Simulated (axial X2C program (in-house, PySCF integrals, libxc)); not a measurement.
**IF: bond curves with and without spin–orbit coupling**

What are the state, bond length, wavenumber and bond energy of IF, and what does spin–orbit coupling change?

The runs use an in-house X2C program for linear molecules on PySCF integrals; all-electron X2C, I dyall-cv3z, F dyall-av3z.

All values are calculated.

**What was measured.**

From Huber and Herzberg, Constants of Diatomic Molecules, 1979, for the gas: bond length Re 1.90976 Å; harmonic wavenumber ωe 610.24 cm⁻¹.

How close the calculation comes is told below.

**1. The job**

File task.json:

```json
{
 "zs": [
  53,
  9
 ],
 "q": 0,
 "bas": [
  "dyall-cv3z",
  "dyall-av3z"
 ],
 "levels": [
  "PBE0",
  "HF",
  "TPSS"
 ],
 "cc": true,
 "r0": 1.97,
 "thr": -2.0,
 "nmax": 90,
 "npts": 10,
 "nst": 2,
 "ntry": 6
}
```

Keys: zs atomic numbers; q charge; bas basis sets; levels methods (HF also brings MP2); cc coupled cluster on or off; r0 starting distance in Å; thr threshold in hartree for freezing inner shells (an s shell follows its p shell); nmax most natural virtual spinors; npts points asked for on the curve; nst determinants followed; ntry starts of the search.

Run with:

```
$ python so2c.py task.json out
```

Spin-free means the one-electron spin-free X2C Hamiltonian; two-component (2c) means X2C with spin–orbit coupling and atomic mean-field two-electron Coulomb and Gaunt terms. Basis: I dyall-cv3z contracted to [11s12p8d4f1g], F dyall-av3z contracted to [7s6p3d2f]; Gaussian nuclei, density fitting. Masses: I 126.904 u, F 18.998 u.

Notation: σ, π±, δ± give the projection m of an orbital's angular momentum (0, ±1, ±2), α and β its spin, Λ and M_S the sums; ω is the projection of a spinor's total angular momentum and Ω the sum. Logs are in hartree.

The results follow Hamiltonian by Hamiltonian and level by level.

**2. State search with PBE0**

PBE0 moves the distance from 1.970 Å to 1.918 Å and compares determinants there.

Spin-free determinants:

```json
{"ΔE (eV)": "0.00", "state": "M_S = 0, Λ = 0", "open shells": "closed shell"}
{"ΔE (eV)": "2.04", "state": "M_S = 1, Λ = 1", "open shells": "beyond closed shells: σα, π+α, π+β, π-α"}
{"ΔE (eV)": "2.35", "state": "M_S = 0, Λ = 1", "open shells": "beyond closed shells: σβ, π+α, π+β, π-α"}
{"ΔE (eV)": "5.09", "state": "M_S = 1, Λ = 0", "open shells": "beyond closed shells: π+α, π-α"}
{"ΔE (eV)": "5.93", "state": "M_S = 0, Λ = 0", "open shells": "beyond closed shells: π+β, π-α"}
```

Two-component determinants:

| ΔE (eV) | state | open shells |
| --- | --- | --- |
| 0.00 | Ω = 0 | closed shell |
| 1.81 | Ω = 2 | excess of +ω over −ω: ω = 1/2, ω = 3/2 |
| 2.11 | Ω = 1 | excess of +ω over −ω: ω = -1/2, ω = 3/2 |
| 2.73 | Ω = 1 | excess of +ω over −ω: 2 × ω = 1/2 |
| 5.44 | Ω = 0 | closed shell |

**3. PBE0, spin-free**

State followed: M_S = 0, Λ = 0 (closed shell). The scan is laid around 1.918 Å, a first estimate of the minimum, and this SCF restarts from the orbitals of the search.

The SCF at the reference distance of 1.918 Å:

```text
spin-free X2C-1e  PBE0
basis functions 178  fitting functions 903  grid points 5076
iter        total energy     max residual
   1      -7215.199825339     2.23e-05
   2      -7215.199825345     1.56e-05
converged
one-electron -10154.58756383  Coulomb 3001.07459626  exact exchange -47.58920143  xc functional -145.70220775  nuclear repulsion 131.60455141
```

Along the bond, energies from the lowest point:

| R (Å) | E (eV) | μ (D) | HOMO (eV) | LUMO (eV) | iterations |
| --- | --- | --- | --- | --- | --- |
| 1.669 | 1.0414 | -0.68 | -7.55 | -2.09 | 20 |
| 1.745 | 0.4085 | -1.09 | -7.74 | -2.54 | 17 |
| 1.803 | 0.1486 | -1.38 | -7.87 | -2.89 | 14 |
| 1.861 | 0.0233 | -1.65 | -8.00 | -3.24 | 13 |
| 1.918 | 0.0000 | -1.90 | -8.12 | -3.59 | 2 |
| 1.985 | 0.0676 | -2.18 | -8.25 | -3.98 | 14 |
| 2.052 | 0.2086 | -2.43 | -8.37 | -4.36 | 12 |
| 2.139 | 0.4606 | -2.74 | -8.52 | -4.81 | 13 |
| 2.244 | 0.8312 | -3.08 | -8.67 | -5.30 | 12 |
| 2.397 | 1.4147 | -3.51 | -8.86 | -5.91 | 13 |

Dipoles are positive if F is the positive end.

Outer orbitals at the reference distance:

```json
{"symmetry": "σα", "occupied": "yes", "ε (eV)": "-33.11", "atomic character": "88% F s, 4% I p, 3% I d"}
{"symmetry": "σα", "occupied": "yes", "ε (eV)": "-20.02", "atomic character": "71% I s, 20% F p, 5% F s"}
{"symmetry": "σα", "occupied": "yes", "ε (eV)": "-13.38", "atomic character": "64% F p, 24% I p, 9% I s"}
{"symmetry": "π-α", "occupied": "yes", "ε (eV)": "-12.55", "atomic character": "89% F p, 9% I p"}
{"symmetry": "π+α", "occupied": "yes", "ε (eV)": "-12.55", "atomic character": "89% F p, 9% I p"}
{"symmetry": "π-α", "occupied": "yes", "ε (eV)": "-8.12", "atomic character": "86% I p, 10% F p"}
{"symmetry": "π+α", "occupied": "yes", "ε (eV)": "-8.12", "atomic character": "86% I p, 10% F p"}
{"symmetry": "σα", "occupied": "no", "ε (eV)": "-3.59", "atomic character": "60% I p, 17% F p, 12% I d"}
{"symmetry": "σα", "occupied": "no", "ε (eV)": "2.26", "atomic character": "32% F s, 28% I s, 20% I p"}
{"symmetry": "σα", "occupied": "no", "ε (eV)": "2.49", "atomic character": "65% F p, 25% F s, 6% I s"}
{"symmetry": "π-α", "occupied": "no", "ε (eV)": "2.71", "atomic character": "90% F p, 6% I p, 3% I d"}
```

PBE0 fields in the half plane through the axis: z from -2.4 to 4.2 Å across, distance from the axis 0.15 to 2.25 Å upwards; I lies at z = 0 and F at z = 1.918 Å; the ELF is damped to zero where the density is low.

log10 density (e/bohr³). Ten even steps from '0' (-5.94 ) to '9' (1.84 ):
```
12233334443332222211100
22333444444433333222110
22334455554444333332210
23344555555544444433211
23445566665555555443221
23445566666556666543321
23445667876666776554321
23455678987667877654322
```

ELF. Ten even steps from '0' (0.00 ) to '9' (0.91 ):
```
00001356653100000000000
00014678875100000000000
00025899997200000000000
00136899997300122100000
00136898887312565310000
00026753233326887520000
00024426862258999630000
00013346864278138731000
```

Re = 1.904 Å, ωe = 635 cm⁻¹, ωexe = 2.6 cm⁻¹, Be = 0.2813 cm⁻¹, De = 2.92 eV, μ = -1.84 D.

**4. HF, spin-free**

Output at 1.918 Å:

```text
spin-free X2C-1e  HF
basis functions 178  fitting functions 903  grid points 5076
iter        total energy     max residual
   1      -7212.265221899     3.51e-01
   2      -7212.290717595     7.48e-03
   3      -7212.291437845     1.50e-02
   4      -7212.291659555     1.75e-03
   5      -7212.291668924     4.59e-04
   6      -7212.291671109     3.26e-04
   7      -7212.291671423     4.77e-05
   8      -7212.291671440     1.27e-05
   9      -7212.291671441     6.55e-06
  10      -7212.291671441     6.29e-07
converged
one-electron -10153.14656319  Coulomb 2999.70335860  exact exchange -190.45301827  xc functional 0.00000000  nuclear repulsion 131.60455141
```

Re = 1.869 Å, ωe = 697 cm⁻¹, ωexe = 2.49 cm⁻¹, Be = 0.2921 cm⁻¹, De = 0.869 eV, μ = -2.05 D.

**5. TPSS, spin-free**

The SCF at the reference distance of 1.918 Å:

```text
spin-free X2C-1e  TPSS
basis functions 178  fitting functions 903  grid points 5076
iter        total energy     max residual
   1      -7215.343679934     2.04e-01
   2      -7215.345482545     8.32e-03
   3      -7215.345723598     1.77e-02
   4      -7215.345768670     2.07e-03
   5      -7215.345793623     2.55e-03
   6      -7215.345794907     5.88e-04
   7      -7215.345795333     2.39e-04
   8      -7215.345795343     1.44e-04
   9      -7215.345795370     3.45e-05
  10      -7215.345795371     1.81e-05
converged
one-electron -10154.01475019  Coulomb 3000.47633737  exact exchange 0.00000000  xc functional -193.41193396  nuclear repulsion 131.60455141
```

Re = 1.930 Å, ωe = 601 cm⁻¹, ωexe = 2.65 cm⁻¹, Be = 0.2738 cm⁻¹, De = 3.22 eV, μ = -1.78 D.

**6. MP2 and beyond, spin-free**

Correlated methods: 14 electrons correlated (frozen shells, counted by type: I 4 s, 3 p, 2 d; F 1 s), 244 virtual spinors in MP2, 90 natural virtuals in coupled cluster.

Output of the correlated part at 1.918 Å:

```text
correlated 14  virtual 244  natural virtual 90  E(MP2) -0.416591108  MP2 remainder -0.020889943
iter   CCSD correlation   residual
   1     -0.396773265   1.29e-01
   2     -0.406890593   5.42e-02
   3     -0.409763940   1.91e-02
   4     -0.409682963   5.64e-03
   5     -0.409713958   1.88e-03
   6     -0.409717395   5.59e-04
   7     -0.409712550   1.93e-04
   8     -0.409713920   5.98e-05
   9     -0.409713600   1.88e-05
  10     -0.409713527   5.23e-06
  11     -0.409713450   1.44e-06
  12     -0.409713443   4.75e-07
(T) -0.014041716  T1 0.0180  D1 0.0364  max T2 0.090
```

T1 in the output is the amplitude norm over the root of the electron number; divide by √2 for the Lee–Taylor value.

MP2: Re = 1.914 Å, ωe = 627 cm⁻¹, Be = 0.2786 cm⁻¹, De = 3.22 eV.

CCSD: Re = 1.906 Å, ωe = 637 cm⁻¹, ωexe = 2.68 cm⁻¹, Be = 0.2809 cm⁻¹, De = 2.79 eV. T1 at Re = 0.013 (Lee–Taylor, the printed value over √2).

CCSD(T): Re = 1.916 Å, ωe = 618 cm⁻¹, ωexe = 2.88 cm⁻¹, Be = 0.2779 cm⁻¹, De = 2.94 eV. T1 at Re = 0.013 (Lee–Taylor, the printed value over √2).

**7. A higher determinant, spin-free**

State: M_S = 1, Λ = 1 (beyond closed shells: σα, π+α, π+β, π-α).

Output at the reference distance:

```text
spin-free X2C-1e  PBE0
basis functions 178  fitting functions 903  grid points 5076
iter        total energy     max residual
   1      -7215.124921178     7.19e-05
   2      -7215.124921199     5.67e-05
   3      -7215.124921238     1.09e-05
   4      -7215.124921238     5.23e-06
converged
one-electron -10154.19305007  Coulomb 3000.76856970  exact exchange -47.59295850  xc functional -145.71203379  nuclear repulsion 131.60455141
```

```csv
R (Å),E above the lowest PBE0 point (eV)
1.669,4.038
1.745,3.126
1.803,2.643
1.861,2.289
1.918,2.038
1.985,1.846
2.052,1.737
2.139,1.689
2.244,1.725
```

No constants are quoted: too few points lie around the minimum for a second fit to confirm the first.

**8. The spin-free curves together**

Energy (eV) of the followed determinant, spin-free, from each level's lowest point:

```
R (Å)   PBE0     HF    MP2   CCSD  CCSD(T)   TPSS
1.669  1.041  0.845  1.117    n/a      n/a  1.206
1.745  0.409  0.278  0.455  0.419    0.460  0.519
1.803  0.149  0.071  0.177  0.154    0.181  0.221
1.861  0.023  0.000  0.037  0.025    0.039  0.059
1.918  0.000  0.032  0.000  0.000    0.000  0.000
1.985  0.068  0.164  0.054  0.066    0.049  0.028
2.052  0.209  0.370  0.183  0.206    0.171  0.132
2.139  0.461  0.705  0.421  0.456    0.397  0.338
2.244  0.831  1.175  0.775    n/a      n/a  0.657
2.397  1.415  1.901  1.336    n/a      n/a  1.169
```

**9. PBE0, 2c**

State followed: Ω = 0 (closed shell). The scan is laid around 1.918 Å, a first estimate of the minimum, and this SCF restarts from the orbitals of the search.

Output at 1.918 Å:

```text
two-component X2C + atomic mean field  PBE0
basis functions 178  fitting functions 903  grid points 5076
iter        total energy     max residual
   1      -7212.219950067     5.81e-06
   2      -7212.219950067     1.09e-06
converged
one-electron -10145.79159925  Coulomb 2999.48630364  exact exchange -47.56154257  xc functional -145.62321918  nuclear repulsion 131.60455141  atomic mean-field constant -4.33444412
```

Along the bond, energies from the lowest point:

```
R (Å)  E (eV)  μ (D)  HOMO (eV)  LUMO (eV)  iterations
1.669  1.0897  -0.71      -7.24      -2.06          22
1.745  0.4433  -1.13      -7.42      -2.50          18
1.803  0.1725  -1.42      -7.55      -2.84          16
1.861  0.0357  -1.70      -7.68      -3.18          15
1.918  0.0000  -1.97      -7.80      -3.52           2
1.985  0.0521  -2.26      -7.93      -3.90          15
2.052  0.1762  -2.54      -8.05      -4.26          14
2.139  0.4047  -2.87      -8.20      -4.68          14
2.244  0.7435  -3.25      -8.36      -5.14          15
2.397  1.2752  -3.76      -8.57      -5.70          16
```

Dipoles are positive if F is the positive end.

Outer spinors at the reference distance:

```json
{"ω": "1/2", "occupied": "yes", "ε (eV)": "-33.02", "atomic character": "88% F s, 4% I p, 3% I d", "λ mixture": "100% σ"}
{"ω": "1/2", "occupied": "yes", "ε (eV)": "-20.00", "atomic character": "71% I s, 20% F p, 5% F s", "λ mixture": "100% σ"}
{"ω": "1/2", "occupied": "yes", "ε (eV)": "-13.35", "atomic character": "63% F p, 25% I p, 9% I s", "λ mixture": "98% σ, 2% π"}
{"ω": "1/2", "occupied": "yes", "ε (eV)": "-12.50", "atomic character": "87% F p, 10% I p", "λ mixture": "98% π, 2% σ"}
{"ω": "3/2", "occupied": "yes", "ε (eV)": "-12.43", "atomic character": "90% F p, 8% I p", "λ mixture": "100% π"}
{"ω": "1/2", "occupied": "yes", "ε (eV)": "-8.48", "atomic character": "83% I p, 13% F p", "λ mixture": "98% π, 2% σ"}
{"ω": "3/2", "occupied": "yes", "ε (eV)": "-7.80", "atomic character": "86% I p, 10% F p, 2% F d", "λ mixture": "100% π"}
{"ω": "1/2", "occupied": "no", "ε (eV)": "-3.52", "atomic character": "60% I p, 17% F p, 12% I d", "λ mixture": "98% σ, 2% π"}
{"ω": "1/2", "occupied": "no", "ε (eV)": "2.26", "atomic character": "31% F s, 28% I s, 20% I p", "λ mixture": "100% σ"}
{"ω": "1/2", "occupied": "no", "ε (eV)": "2.50", "atomic character": "64% F p, 25% F s, 6% I s", "λ mixture": "99% σ, 1% π"}
{"ω": "1/2", "occupied": "no", "ε (eV)": "2.70", "atomic character": "89% F p, 7% I p, 3% I d", "λ mixture": "99% π, 1% σ"}
```

PBE0 fields in the half plane through the axis: z from -2.4 to 4.2 Å across, distance from the axis 0.15 to 2.25 Å upwards; I lies at z = 0 and F at z = 1.918 Å; the ELF is damped to zero where the density is low.

log10 density (e/bohr³). Ten even steps from '0' (-5.92 ) to '9' (1.84 ):
```
12233334443332222211000
22333444444433332222110
22334455554444333332210
23344555555544444433211
23445566665555555443221
23445566666556665543321
23445667876666776554321
23455678987667877654322
```

ELF. Ten even steps from ' ' (0.00 ) to '@' (0.90 ):
```
        ..--++++++++--..                      
      ..--**##%%%%##++..                      
      ::++%%@@@@@@@@##::                      
    ..--**%%@@@@@@@@##--    ..::::..          
    ..--**%%@@%%%%%%##--..::++**++--..        
      --**##++--::--==--::**%%%%##++::        
      ::====::**%%**::::++%%@@@@@@**--..      
      ..----==**%%**==::##%%..--%%##--..      
```

Re = 1.914 Å, ωe = 617 cm⁻¹, ωexe = 2.78 cm⁻¹, Be = 0.2786 cm⁻¹, De = 2.74 eV, μ = -1.95 D.

**10. HF, 2c**

The SCF at the reference distance of 1.918 Å:

```text
two-component X2C + atomic mean field  HF
basis functions 178  fitting functions 903  grid points 5076
iter        total energy     max residual
   1      -7209.281358587     4.10e-01
   2      -7209.306824699     7.59e-03
   3      -7209.307559171     1.77e-02
   4      -7209.307789174     2.07e-03
   5      -7209.307802141     6.53e-04
   6      -7209.307806470     6.63e-04
   7      -7209.307807598     1.03e-04
   8      -7209.307807848     7.36e-05
   9      -7209.307807941     5.35e-05
  10      -7209.307807954     1.14e-05
  11      -7209.307807955     2.29e-06
converged
one-electron -10144.34460421  Coulomb 2998.10883406  exact exchange -190.34214510  xc functional 0.00000000  nuclear repulsion 131.60455141  atomic mean-field constant -4.33444412
```

Re = 1.876 Å, ωe = 682 cm⁻¹, ωexe = 2.63 cm⁻¹, Be = 0.2899 cm⁻¹, De = 0.621 eV, μ = -2.15 D.

**11. TPSS, 2c**

Output at 1.918 Å:

```text
two-component X2C + atomic mean field  TPSS
basis functions 178  fitting functions 903  grid points 5076
iter        total energy     max residual
   1      -7212.360530488     2.04e-01
   2      -7212.362318728     8.73e-03
   3      -7212.362589803     1.91e-02
   4      -7212.362642712     2.08e-03
   5      -7212.362668021     2.74e-03
   6      -7212.362669498     6.52e-04
   7      -7212.362669960     2.63e-04
   8      -7212.362669976     1.64e-04
   9      -7212.362670006     3.57e-05
  10      -7212.362670007     1.94e-05
converged
one-electron -10145.21314606  Coulomb 2998.88217125  exact exchange 0.00000000  xc functional -193.30180248  nuclear repulsion 131.60455141  atomic mean-field constant -4.33444412
```

Re = 1.940 Å, ωe = 583 cm⁻¹, ωexe = 2.83 cm⁻¹, Be = 0.2711 cm⁻¹, De = 3.07 eV, μ = -1.88 D.

**12. Correlated methods, 2c**

Correlated methods: 14 electrons correlated (frozen shells, counted by type: I 4 s, 3 p, 2 d; F 1 s), 244 virtual spinors in MP2, 90 natural virtuals in coupled cluster.

Output of the correlated part at 1.918 Å:

```text
correlated 14  virtual 244  natural virtual 90  E(MP2) -0.416055769  MP2 remainder -0.020962205
iter   CCSD correlation   residual
   1     -0.396022233   1.29e-01
   2     -0.406116098   5.44e-02
   3     -0.409000468   1.92e-02
   4     -0.408923413   5.78e-03
   5     -0.408953048   1.96e-03
   6     -0.408957775   6.01e-04
   7     -0.408952680   2.12e-04
   8     -0.408954090   6.82e-05
   9     -0.408953819   2.84e-05
  10     -0.408953775   1.54e-05
  11     -0.408953624   9.79e-06
  12     -0.408953646   4.82e-06
  13     -0.408953613   1.83e-06
  14     -0.408953633   6.44e-07
(T) -0.013977004  T1 0.0182  D1 0.0372  max T2 0.085
```

MP2: Re = 1.922 Å, ωe = 611 cm⁻¹, Be = 0.2762 cm⁻¹, De = 3.00 eV.

CCSD: Re = 1.913 Å, ωe = 622 cm⁻¹, ωexe = 2.79 cm⁻¹, Be = 0.2786 cm⁻¹, De = 2.56 eV. T1 at Re = 0.013 (Lee–Taylor, the printed value over √2).

CCSD(T): Re = 1.924 Å, ωe = 602 cm⁻¹, ωexe = 3.02 cm⁻¹, Be = 0.2755 cm⁻¹, De = 2.71 eV. T1 at Re = 0.013 (Lee–Taylor, the printed value over √2).

**13. A higher determinant, 2c**

State: Ω = 2 (excess of +ω over −ω: ω = 1/2, ω = 3/2).

Output at the reference distance:

```text
two-component X2C + atomic mean field  PBE0
basis functions 178  fitting functions 903  grid points 5076
iter        total energy     max residual
   1      -7212.153596129     9.56e-05
   2      -7212.153596129     3.59e-05
   3      -7212.153596141     1.02e-05
   4      -7212.153596141     3.39e-06
converged
one-electron -10145.46742353  Coulomb 2999.24498819  exact exchange -47.56635837  xc functional -145.63490972  nuclear repulsion 131.60455141  atomic mean-field constant -4.33444412
```

```csv
R (Å),E above the lowest PBE0 point (eV)
1.669,3.819
1.745,2.902
1.803,2.415
1.861,2.059
1.918,1.806
1.985,1.611
2.052,1.500
2.139,1.448
2.244,1.480
```

No constants are quoted: too few points lie around the minimum for a second fit to confirm the first.

**14. The 2c curves together**

Energy (eV) of the followed determinant, 2c, from each level's lowest point:

```csv
R (Å),PBE0,HF,MP2,CCSD,CCSD(T),TPSS
1.669,1.090,0.880,1.160,n/a,n/a,1.250
1.745,0.443,0.300,0.486,0.449,0.490,0.551
1.803,0.173,0.082,0.198,0.174,0.202,0.242
1.861,0.036,0.000,0.047,0.036,0.050,0.070
1.918,0.000,0.020,0.000,0.000,0.000,0.000
1.985,0.052,0.137,0.041,0.053,0.036,0.014
2.052,0.176,0.327,0.155,0.179,0.145,0.103
2.139,0.405,0.638,0.374,0.411,0.352,0.289
2.244,0.743,1.076,0.705,n/a,n/a,0.579
2.397,1.275,1.748,1.230,n/a,n/a,1.046
```

Time for the job: 2.9 min (1 thread of INTEL XEON PLATINUM 8581C at 2.10GHz (Emerald Rapids), shared host); peak memory 0.89 GiB.

**15. What came out**

Lowest determinant that the search found at its distance, spin-free: M_S = 0, Λ = 0 (closed shell).

Lowest determinant that the search found at its distance, 2c: Ω = 0 (closed shell).

```tsv
Hamiltonian	level	Re (Å)	ωe (cm⁻¹)	De (eV)	μ (D)
spin-free	PBE0	1.904	635	2.92	-1.84
spin-free	HF	1.869	697	0.869	-2.05
spin-free	MP2	1.914	627	3.22	n/a
spin-free	CCSD	1.906	637	2.79	n/a
spin-free	CCSD(T)	1.916	618	2.94	n/a
spin-free	TPSS	1.930	601	3.22	-1.78
2c	PBE0	1.914	617	2.74	-1.95
2c	HF	1.876	682	0.621	-2.15
2c	MP2	1.922	611	3.00	n/a
2c	CCSD	1.913	622	2.56	n/a
2c	CCSD(T)	1.924	602	2.71	n/a
2c	TPSS	1.940	583	3.07	-1.88
```

Dipoles are positive if F is the positive end.

Measured (Huber and Herzberg, Constants of Diatomic Molecules, 1979): Re = 1.909759 Å, ωe = 610.24 cm⁻¹.

Differences from the measured constants (2c results):

```
  level  Re (mÅ)  ωe (%)
   PBE0       +4    +1.1
     HF      -34   +11.8
    MP2      +12    +0.2
   CCSD       +4    +1.9
CCSD(T)      +14    -1.3
   TPSS      +30    -4.4
```

Time per point (s) on 1 thread of INTEL XEON PLATINUM 8581C at 2.10GHz (Emerald Rapids), shared host (2c runs; CCSD comes with the CCSD(T) run); the times are rough: PBE0 0.53, HF 0.28, MP2 0.52, CCSD(T) 8, TPSS 0.72.

Cheap and still within 10 mÅ and 2.5 % of the measured constants: PBE0 (0.53 s), against 8 s for the dearest run.

What this shows: Against the measured constants, the bond length is nearest at PBE0 and CCSD (+4 mÅ) and farthest at HF (-34 mÅ); the wavenumber is nearest at MP2 (+0.2 %) and farthest at HF (+11.8 %). Hartree–Fock falls on the short and stiff side, its usual fault. At CCSD(T), going from spin-free to two-component changes Re by +8 mÅ, ωe by -2.5 %; the spin-free picture holds up (part of it comes from the scalar share of the two-electron terms). De moves by -0.23 eV; both De rest on single-determinant atoms, which can miss part of an open shell's spin–orbit lowering.

De refers to I + F, each in the lowest determinant found, which need not be this curve's own limit. Each curve is one determinant whose occupation by symmetry is held fixed; it was picked as the lowest of a PBE0 search that is not exhaustive. Closed shells are restricted here (equal orbitals for both partners), which fails at long range if the bond breaks into open shells. Dissociation energies refer to the lowest single-determinant-based atoms at the same level and basis. Coupled cluster ran in a truncated set of natural virtual spinors; the MP2 energy of the rest was added. The meta-GGAs lack a current-density term, which matters for open shells with orbital currents, atoms included.
